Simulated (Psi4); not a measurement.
**PBE/def2-QZVP (core potential, sweep point 5) run of RbNa (SMILES [Na][Rb])**

Aim: the vertical singlet–triplet gap of RbNa at PBE/def2-QZVP (core potential, sweep point 5), from 2 runs. 

Program for the calculation: Psi4 1.11.

**What is known from experiment.**

For ²³Na⁸⁷Rb in its X ¹Σ⁺ ground state, two-photon Raman (STIRAP) spectroscopy of ultracold molecules at 335.2 G gives binding energies of 149.20997 ± 0.00009 THz for v = 0, J = 0 and 146.03718 ± 0.00009 THz for v = 1, J = 0 [1]. Both are measured from separated Na and Rb atoms, each in F = 1, M_F = 1 at that field, and the wavelength meter sets the uncertainty [1]. Their difference puts the first vibrational interval at 3.17279 THz.

Microwave and Raman spectra of the same species give a v = 0 rotational constant of 2.0896628 ± 0.0000004 GHz [1]. The hyperfine fit yields nuclear quadrupole couplings (eqQ) of −3.048 ± 0.013 MHz for ⁸⁷Rb and −0.139 ± 0.040 MHz for ²³Na, and a scalar nuclear spin–spin coupling c₄ of 6.56 ± 0.23 kHz, with the very small constants c_Na, c_Rb and c₃ held at literature values [1]. A static calculation at the potential minimum should give a well depth larger than the v = 0 binding energy by the zero-point energy, roughly 1.6 THz, and a rotational constant slightly above the v = 0 value.

Sources

[1] "High-resolution Internal State Control of Ultracold $^{23}$Na$^{87}$Rb Molecules" (2018, arXiv:1801.00108)

This is context; the session makes no direct comparison.

## 1. The molecule

RbNa has 2 atoms, charge 0, and is taken as a singlet. As SMILES, `[Na][Rb]`. The shape comes from GFN2-xTB, which is rough for such elements, and wasn't checked as a minimum.

Bond lengths: Na1–Rb2 3.278 Å.

## 2. The energy at PBE/def2-QZVP (core potential, sweep point 5)

File job.in:

```
memory 1600 MB

molecule system {
  0 1
  Na     0.000000     0.000000     0.000000
  Rb     0.000000     0.000000     3.278080
  symmetry c1
}

set basis def2-QZVP
set reference rks
set puream true
set scf_type pk
set dft_radial_points 99
set dft_spherical_points 590

E, wfn = energy("pbe", return_wfn=True)
```

On the command line:

```
psi4 -i job.in -o job.out -n 1
```

job.out:

```text
[...]
    !!!  WARNING: ECP capability is in beta. Please check occupations closely.  !!!
[...]
  Running in c1 symmetry.
[...]
  Nuclear repulsion =   15.981472037390789
[...]
  Multiplicity = 1
[...]
  Nalpha       = 10
  Nbeta        = 10
[...]
    Number of basis functions: 95
[...]
   @RKS iter   1:  -186.20554833365969   -4.03683e-01   2.89704e-03 DIIS/ADIIS
[...]
   @RKS iter   8:  -186.27208336060852   -5.28787e-08   6.70064e-07 DIIS
[...]
    Orbital Energies [Eh]
    ---------------------
    Doubly Occupied:
       1A    -37.937550     2A     -2.050810     3A     -1.182626
       4A     -1.028394     5A     -1.027339     6A     -1.027339
       7A     -0.585568     8A     -0.585120     9A     -0.585120
      10A     -0.103039
[...]
  @RKS Final Energy:  -186.27208336060852
   => Energetics <=
    Nuclear Repulsion Energy =             15.9814720373907893
    One-Electron Energy =                -299.5014364938784865
    Two-Electron Energy =                 115.2450240276482845
    DFT Exchange-Correlation Energy =     -17.9971429317691332
    Empirical Dispersion Energy =           0.0000000000000000
    VV10 Nonlocal Energy =                  0.0000000000000000
    Total Energy =                       -186.2720833606085193
[...]
 Multipole Moments:
 ------------------------------------------------------------------------------------
     Multipole            Electronic (a.u.)      Nuclear  (a.u.)        Total (a.u.)
 ------------------------------------------------------------------------------------
 L = 1.  Multiply by 2.5417464519 to convert [e a0] to [Debye]
 Dipole X            :         -0.0000000            0.0000000           -0.0000000
 Dipole Y            :         -0.0000000            0.0000000           -0.0000000
 Dipole Z            :         42.8528469          -41.7443631            1.1084838
 Magnitude           :                                                    1.1084838
[...]
```

Run time: 5.7 s. Hardware: 1 thread of Intel Xeon Platinum 8375C at 2.90GHz (Ice Lake), shared host; peak memory 0.69 GiB.

## 3. The triplet

File narb.dat:

```
memory 1600 mb

molecule {
  0 3
  Na     0.000000     0.000000     0.000000
  Rb     0.000000     0.000000     3.278080
  symmetry c1
}

set globals {
  basis                def2-QZVP
  reference            uks
  puream               true
  scf_type             pk
  dft_radial_points    99
  dft_spherical_points 590
  maxiter              150
}

e_tot = energy('pbe')
```

On the command line:

```
psi4 narb.dat narb.out -n 1
```

narb.out:

```text
[...]
    !!!  WARNING: ECP capability is in beta. Please check occupations closely.  !!!
[...]
  Running in c1 symmetry.
[...]
  Nuclear repulsion =   15.981472037390789
[...]
  Multiplicity = 3
[...]
  Nalpha       = 11
  Nbeta        = 9
[...]
    Number of basis functions: 95
[...]
   @UKS iter   1:  -186.19621438179968   -3.94349e-01   2.42017e-03 DIIS/ADIIS
[...]
   @UKS iter   7:  -186.23636914765220   -2.07124e-07   4.43330e-07 DIIS
[...]
   @S^2 Observed:                2.000139640E+00
[...]
    Orbital Energies [Eh]
    ---------------------
    Alpha Occupied:
       1A    -37.974591     2A     -2.089065     3A     -1.196221
       4A     -1.066541     5A     -1.065829     6A     -1.065829
       7A     -0.601219     8A     -0.598586     9A     -0.598586
      10A     -0.137712    11A     -0.079159
    Alpha Virtual:
      12A     -0.056626    13A     -0.056626    14A     -0.036039
      15A     -0.023046    16A     -0.023046    17A     -0.013568
      18A     -0.005788    19A     -0.005788    20A      0.003312
      21A      0.010953    22A      0.010953    23A      0.014915
      24A      0.017077    25A      0.017077    26A      0.024016
[...]
  @UKS Final Energy:  -186.23636914765220
   => Energetics <=
    Nuclear Repulsion Energy =             15.9814720373907893
    One-Electron Energy =                -298.9598794933066301
    Two-Electron Energy =                 114.7362808282146602
    DFT Exchange-Correlation Energy =     -17.9942425199510403
    Empirical Dispersion Energy =           0.0000000000000000
    VV10 Nonlocal Energy =                  0.0000000000000000
    Total Energy =                       -186.2363691476521979
[...]
 Multipole Moments:
 ------------------------------------------------------------------------------------
     Multipole            Electronic (a.u.)      Nuclear  (a.u.)        Total (a.u.)
 ------------------------------------------------------------------------------------
 L = 1.  Multiply by 2.5417464519 to convert [e a0] to [Debye]
 Dipole X            :         -0.0000000            0.0000000           -0.0000000
 Dipole Y            :         -0.0000000            0.0000000           -0.0000000
 Dipole Z            :         41.7004101          -41.7443631           -0.0439531
 Magnitude           :                                                    0.0439531
[...]
```

Wall time 6.6 s (1 thread of Intel Xeon Platinum 8375C at 2.90GHz (Ice Lake), shared host); peak memory 0.69 GiB.

## 4. What came out

At PBE/def2-QZVP (core potential, sweep point 5):

| quantity | value |
| --- | --- |
| singlet: total energy | -186.27208 Eh |
| singlet: dipole moment | 2.82 D |
| singlet: HOMO energy | -2.80 eV |
| singlet: LUMO energy | -1.58 eV |
| singlet: HOMO–LUMO gap | 1.22 eV |
| triplet: total energy | -186.23637 Eh |
| triplet: dipole moment | 0.11 D |
| triplet: HOMO energy (highest over α and β) | -2.15 eV |
| triplet: ⟨S²⟩ | 2.000 |
| vertical energy of the triplet above the singlet | 0.972 eV |

At this shape the triplet lies 0.97 eV (93.8 kJ/mol) above the singlet.
